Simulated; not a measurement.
# MnS (F-43m): energies of magnetic orders, part 3 of 3

Which of a few magnetic orders of MnS (F-43m) is lowest at one geometry?

DFT PBE+U (U_eff = 3.9 eV on Mn 3d), scalar-relativistic, plane waves, PAW. Earlier steps stand in the parts before.

### 6 Comparison

Orders of one name are numbered as they were run above.

| order | above the lowest (meV/atom) | largest moment (μB) | pressure (GPa) | gap on the mesh (eV) | order kept |
| --- | --- | --- | --- | --- | --- |
| ferromagnetic | 34.6 | 4.42 | 0.0 | 1.19 | yes |
| antiferromagnetic, propagation vector (1, 0, 0) | 0.0 | 4.37 | -1.4 | 2.57 | yes |
| antiferromagnetic, propagation vector (1/2, 1/2, 1/2) | 7.9 | 4.38 | -1.1 | 2.10 | yes |

The first row is the run of the earlier session that started with parallel moments (-2400.6134 eV/atom).

The work goes on in this order: antiferromagnetic, propagation vector (1, 0, 0), the lowest.

### 7 Relaxing the chosen order

File input.yaml:

```yaml
crystal:
  lattice:
    - [0.0, 2.873125845, -2.873125845]
    - [0.0, 2.873125845, 2.873125845]
    - [5.74625169, 0.0, 0.0]
  atoms:
    - { symbol: Mn, position: [0.0, 0.0, 0.0], spin: 4.8 }
    - { symbol: S, position: [0.0, 0.5, 0.25] }
    - { symbol: Mn, position: [0.5, 0.5, 0.5], spin: -4.8 }
    - { symbol: S, position: [0.5, 1.0, 0.75] }
basis:
  ecutwfc: 420
  ecutrho_ratio: 4
kpoints:
  mp_grid: { grid: [6, 6, 4] }
hamiltonian:
  xc: pbe
  hubbard: { sites: [{ species: Mn, l: d, u_eff: 3.9 }] }
scf:
  occupations: { method: gaussian, width: 0.05 }
  lower_state_search: "off"
output:
  forces: true
  stress: true
  eigenvalues: true
  populations: true
magnetization:
  spin_polarized: true
relax:
  f_tol: 0.01
  max_steps: 30
  cell: { stress_tol: 0.05 }
checkpoint:
  read: start.run
  write: ck
  compress: false
  write_wavefunctions: false
  write_every: 100000
```

The run starts from a saved state of the same cell, the folder start.run.

Started as:

```bash
> dft run input.yaml --threads 4 --pin off --max-ram 10240MiB --backend cpu --events-out ev --progress --plain --runs-dir out
```

The log of the run:

```text
Warning: checkpoint.read: spin seed differs: saved db46e06461ac…, current 40d27b7929e7…; the loaded state replaces the seed-built initial guess (but the starting_ns of a DFT+U solve that opens without the state's occupation matrices), so the run may converge into the producing seed's basin, or, where the symmetry group that follows from this deck's starting moments and starting_ns does not hold the saved magnetisation, lose that magnetisation at its first build. Where atoms have moved since the state was saved, this difference can also decide whether moments are moved with them. A self-consistent run of this deck without the state starts from its starting moments and, under a DFT+U term, its starting_ns
Warning: RAYON_NUM_THREADS=4 ignored (pool sized by the plan → 4); use --threads N
Mn: projections on atomic orbitals take those of the free atom [Ne] 3s2 3p6 3d5 4s2, of charge +0.00 (hamiltonian.pseudopotentials.projection_atoms); the dataset's partial waves leave at most 9.0e-7 of an orbital's norm unspanned inside its sphere
S: projections on atomic orbitals take those of the free atom [Ne] 3s2 3p4, of charge +0.00 (hamiltonian.pseudopotentials.projection_atoms); the dataset's partial waves leave at most 1.6e-7 of an orbital's norm unspanned inside its sphere
Engine: dft, x86_64-unknown-linux-gnu
Pseudopotentials: kind: paw
Pseudopotential: Mn, paw, valence charge 15, recommended cutoff 420 eV (normal), Mn.paw
Pseudopotential: S, paw, valence charge 6, recommended cutoff 420 eV (normal), S.paw
Functional definition: PBE
  parameter kappa = 0.804
  parameter beta = 0.06672455060314922
  exchange = pbe_x(kappa = kappa, mu = beta*pi^2/3)
  correlation = pbe_c(beta = beta)
Crystal: 4 atoms, lattice volume = 94.869 Å³
Basis set: ecut = 420 eV, 1875 PW (Γ), exchange–correlation on 60×60×80 points (8 copies of the dense FFT grid, shifted against one another)
Bands: 31, of which v1, the nominal top of the filled ones, is band 21 counted from 1 (20 counted from 0)
Symmetry: 8 space group operations
Space group: P-4m2 (ITA 115), of the structure as read, at distance tolerance 4.6e-5 Å
Magnetic group: BNS 115.290 (UNI 950), of the structure as read, at distance tolerance 4.6e-5 Å
k-points: 30 of 144 (time reversal used)
Non-local potential: Mn, projectors of the file, l = 0: 3, l = 1: 2, l = 2: 3, l = 3: 1
Non-local potential: S, projectors of the file, l = 0: 2, l = 1: 2, l = 2: 2
PAW form: soft (Blöchl's): semilocal exchange-correlation on the pseudo side does not see the compensation charge
PAW one-centre angular grid: Mn, 590 points (default); XC on 64 Gauss nodes
PAW one-centre angular grid: S, 110 points (default); XC on 64 Gauss nodes
Initial density: read from a saved state, or passed on in memory by an earlier SCF of this step, an earlier step, the calling program or the single point that the run made first
Starting moments: Σ|m| = 9.6 μB on 2 of 4 sites; this step starts from the density that it was given
Initial wavefunctions: pseudopotential atomic-orbital guess
Functional: x = pbe(κ = 0.804, μ = 0.2195149727645171), c = pbe(β = 0.06672455060314922)
the translation (0.5, 0.5, 0.5) carries every atom to within crystal.symmetry.tolerance of an atom of its element with the starting moment reversed, but both spin channels are solved: the run starts from a saved state that isn't shown to keep it, or this solve from the single point that its walk made first
iter 1 solved again at ethr=2.05e-7 eV; its pass at ethr=3.10e-3 eV (dr2=8.62e-5 eV) is discarded
SCF iter   1: F=—  HF=-9602.592273 eV  |F-HF|=—  |Δ(HF+E_count)|=         —  Δρ=4.01e-6 (↑4.01e-6 ↓3.97e-6)  dr2=6.35e-8  dr2_m=2.28e-9  M=0.000 μB ∫|m|=9.743 μB  β_m=0.30  ethr=2.05e-7  ⟨swp⟩=3.0  Hψ=12062  notcnv=0
preconditioner: auto → Resta (q_TF=auto, 2.382 Å⁻¹)  ε∞=5.2  [insulator: Δε(μ)=2.568 eV  Ē_g=9.494 eV  σ=0.050 eV  W_gap=1.00  n_scr=20 (ndim 8)  ℏωp=19.4 eV  f_vac=0.059  D(μ)=0.00/eV (n_scr^D=0)  ε∞_Penn≈5.2]
spin=Collinear: Resta preconditioning applied to the charge; magnetization (m = ρ↑ − ρ↓) channel mixes plain (no charge-response kernel on spin).
SCF iter   2: F=-9602.592273 eV  HF=-9602.592273 eV  |F-HF|=3.84e-8  |Δ(HF+E_count)|=   1.79e-8  Δρ=2.28e-6 (↑2.28e-6 ↓2.27e-6)  dr2=2.82e-8  dr2_m=4.03e-10  M=0.000 μB ∫|m|=9.743 μB  ethr=1.51e-10  ⟨swp⟩=6.2  Hψ=8288  notcnv=0
SCF 1 converged in 2 iterations: F = -9602.592273 eV  dr2 = 2.82e-8
relax step   1: F+E_penalty+E_count = -9602.59227265 eV  Δ(F+E_penalty+E_count) = +0.000e0 eV  max|allowed force component| = 9.973e-8 eV/Å  Δτ_max = 0.0000 Å  P = -1.396 GPa  Ω = 94.869 Å³  (2 SCF iters, dr2 threshold 1.00e-7 eV, accepted)
[... 15 lines left out ...]
relax step   2: F+E_penalty+E_count = -9602.60378170 eV  Δ(F+E_penalty+E_count) = -1.151e-2 eV  max|allowed force component| = 1.025e-6 eV/Å  Δτ_max = 0.0000 Å  P = -0.366 GPa  Ω = 92.976 Å³  energy of the carried Pulay correction = +3.851e-4 eV  (6 SCF iters, dr2 threshold 4.00e-7 eV, accepted)
[... 12 lines left out ...]
relax step   3: F+E_penalty+E_count = -9602.60499924 eV  Δ(F+E_penalty+E_count) = -1.218e-3 eV  max|allowed force component| = 9.833e-7 eV/Å  Δτ_max = 0.0000 Å  P = +0.034 GPa  Ω = 92.281 Å³  energy of the carried Pulay correction = +5.288e-4 eV  (5 SCF iters, dr2 threshold 4.00e-7 eV, accepted)
[... 12 lines left out ...]
relax step   4: F+E_penalty+E_count = -9602.60507213 eV  Δ(F+E_penalty+E_count) = -7.289e-5 eV  max|allowed force component| = 8.025e-7 eV/Å  Δτ_max = 0.0000 Å  P = -0.007 GPa  Ω = 92.339 Å³  energy of the carried Pulay correction = +5.172e-4 eV  (5 SCF iters, dr2 threshold 1.07e-8 eV, accepted)
[... 11 lines left out ...]
relax step   5: F+E_penalty+E_count = -9602.60455470 eV  Δ(F+E_penalty+E_count) = +5.174e-4 eV  max|allowed force component| = 7.314e-7 eV/Å  Δτ_max = 0.0000 Å  P = -0.005 GPa  Ω = 92.339 Å³  stress off target by 7.00e-3 GPa  SCF on the basis re-selected at this cell (its energy is not comparable with the rows above)  (5 SCF iters)
basis re-selected at this cell: Δ(F+E_penalty+E_count) = +5.174e-4 eV, ΔP = +0.002 GPa vs the last step (what re-selecting the basis moved, of the pressure what is left beyond the Pulay correction that the steps carried, after the strain that the cell walked since its last selection, with what the two solves' SCF thresholds leave and, on support functions, any second-order correction that the steps lacked; it is no measure of the basis error at this ecutwfc). This SCF's stress stands 7.00e-3 GPa from its target on what of the cell is left free (relax.cell.stress_tol is 5.00e-2 GPa) and its largest allowed force component is 7.31e-7 eV/Å (relax.f_tol is 1.00e-2 eV/Å): within both
SCF converged after 5 iterations
Magnetization: 0.0000 μB (21.0000 up, 21.0000 down)
Absolute magnetization: 9.7065 μB (∫|ρ↑−ρ↓|, with the PAW one-centre terms)
Spin contamination: 4.9498 ħ² per cell (⟨S²⟩ above its minimum at these occupations)
Per-site moments (μB) at R_I (Å): [(4.334476751521768, 1.017236956523356), (-5.02864752273218e-9, 1.0172369216220614), (-4.334476637980706, 1.0172369216220611), (-5.0286472370158526e-9, 1.0172369216220611)]
Free energy (F): -9602.604555 eV
Harris-Foulkes:  -9602.604555 eV  (|F-HF|=7.09e-11)
Internal energy: -9602.604555 eV  (E = F + TS)
E sigma→0 (E₀):  -9602.604555 eV
Fermi energy:    6.787600 eV
--- Per-component energies (eV) ---
  E_band       = -759.696695
  E_kinetic    = 806.708624
  E_local      = -5677.066503  (includes V_loc(G=0)·N_el)
  E_nonlocal   = 560.560951
  E_hartree    = 2324.701362
  E_xc         = -414.883470
  E_vxc        = -456.694500  (∫ρ·V_xc dr)
  E_hubbard    = 1.178984  (on-site DFT+U / exact-exchange correction)
  E_vhub       = -18.150844  (the Hubbard potential's part of the band-sum identity)
  E_paw        = -3812.861881  (= ΣΔE_a)
  E_vpaw       = -624.457216  (= ΣTr[D̂ρ^β])
  E_aug_tail   = -0.000016  (compensation charges beyond the density's cutoff)
  E_ewald      = -3390.942605
  E_smearing   = -0.000000  (= −TS)
  E_closure    = -0.000000  (closes the sum)
  Σ components = -9602.604555   (vs F -9602.604555, Δ=0.00e0)
--- Forces (eV/Å), atoms counted from 1 ---
  atom   1  Mn     0.00000000     0.00000000     0.00000000
  atom   2  S     -0.00000073     0.00000000    -0.00000000
  atom   3  Mn     0.00000000     0.00000000     0.00000000
  atom   4  S      0.00000073     0.00000000    -0.00000000
  max |Σ_I F_I| component: 2.78e-17 eV/Å
--- Stress (GPa, compression-positive) ---
       -0.007000       0.000000      -0.000000
        0.000000      -0.004642       0.000000
       -0.000000       0.000000      -0.004642
  P = ⅓ Tr σ = -0.0054 GPa (-0.054 kbar)
--- Band table (eV; the first three rows and the last of 60) ---
  k-point 0 ↑: bands = ["-75.4753", "-70.5831", "-44.2219", "-44.2067", "-44.2067", "-39.4142", "-39.4110", "-39.4110", "-6.5045", "-5.7233", "0.8553", "0.9247", "0.9247", "1.1180", "1.5957", "2.7027", "3.7090", "3.7090", "5.1923", "5.4551", "5.4551", "8.1195", "9.0203", "9.1848", "9.5944", "10.3855", "10.3855", "11.2068", "11.9845", "13.0736", "13.0736"]
[... 3 lines left out ...]
Occupation matrices written to <dir>
--- Relaxed structure (4 steps of the walk, 4 accepted, 1 SCFs on fresh bases) ---
  F+E_penalty+E_count = -9602.60455470 eV   max|allowed force component| = 7.314e-7 eV/Å   (the final SCF, on the basis selected at the relaxed cell)
  cell:  # Å, volume = 92.3390 Å³
    - [-3.943094476029054e-33, 2.8629414799190855, -2.8629414799190855]
    - [-3.943094476029054e-33, 2.8629414799190855, 2.8629414799190855]
    - [5.632877474274549, -7.886188952058108e-33, 0.0]
  atoms:
    - { symbol: Mn, position: [3.3306805644547317e-34, -3.498261976502768e-34, -7.197566841638184e-26] }
    - { symbol: S, position: [0.0, 0.5, 0.2500000131517984] }
    - { symbol: Mn, position: [0.5, 0.5, 0.49999999999999994] }
    - { symbol: S, position: [0.4999999999999999, 0.9999999999999999, 0.7499999868482015] }
--- Löwdin populations: 4 sites ---
  site symbol       q [e]    m [muB]
     0     Mn     13.8554     4.7177
     1      S      6.9992    -0.0000
     2     Mn     13.8554    -4.7177
     3      S      6.9992    -0.0000
  spilling = 0.006923 (of n_electrons = 42.000000)
```

Run time: 12 s. Hardware: 4 threads of Intel Xeon Platinum 8488C (Sapphire Rapids), shared host; peak memory 0.56 GiB.

Relaxation path:

| step | energy from step 1 (meV/atom) | largest force component (eV/Å) | pressure (GPa) | volume (Å³/atom) |
| --- | --- | --- | --- | --- |
| 1 | 0.0 | 0.000 | -1.40 | 23.717 |
| 2 | -2.9 | 0.000 | -0.37 | 23.244 |
| 3 | -3.2 | 0.000 | 0.03 | 23.070 |
| 4 | -3.2 | 0.000 | -0.01 | 23.085 |
| 5 | -3.1 | 0.000 | -0.01 | 23.085 |

Step 1 is the start. Step 5 repeats the geometry before it on a plane-wave basis chosen anew for the final cell, which shifts the energy by +0.1 meV/atom. The run keeps the 8 symmetry operations that it found, so it can't reach a distortion that breaks them.

Result: volume 23.085 Å³/atom, pressure -0.01 GPa, gap on the mesh 2.66 eV, moments in the atoms' spheres Mn 4.33, -4.33 μB.

### 8 What came out

This closing draws on all 3 parts.

```
                  quantity                                                                value
              orders tried                                                                    3
                    lowest                      antiferromagnetic, propagation vector (1, 0, 0)
      largest moment there                                                              4.37 μB
             next above it  antiferromagnetic, propagation vector (1/2, 1/2, 1/2), 7.9 meV/atom
volume in the chosen order                                           23.08 Å³/atom at -0.01 GPa
```

Of the orders that kept their pattern, the lowest is: antiferromagnetic, propagation vector (1, 0, 0). The next lies 7.9 meV/atom higher. Under stress at this geometry, and so lower once relaxed: antiferromagnetic, propagation vector (1, 0, 0) (-1.4 GPa); antiferromagnetic, propagation vector (1/2, 1/2, 1/2) (-1.1 GPa). Only these orders were tried, at zero temperature; the one found in experiment may not be among them. With a Hubbard U or exact exchange the result depends on the state in which the open shell ends, and a lower one can't be excluded.
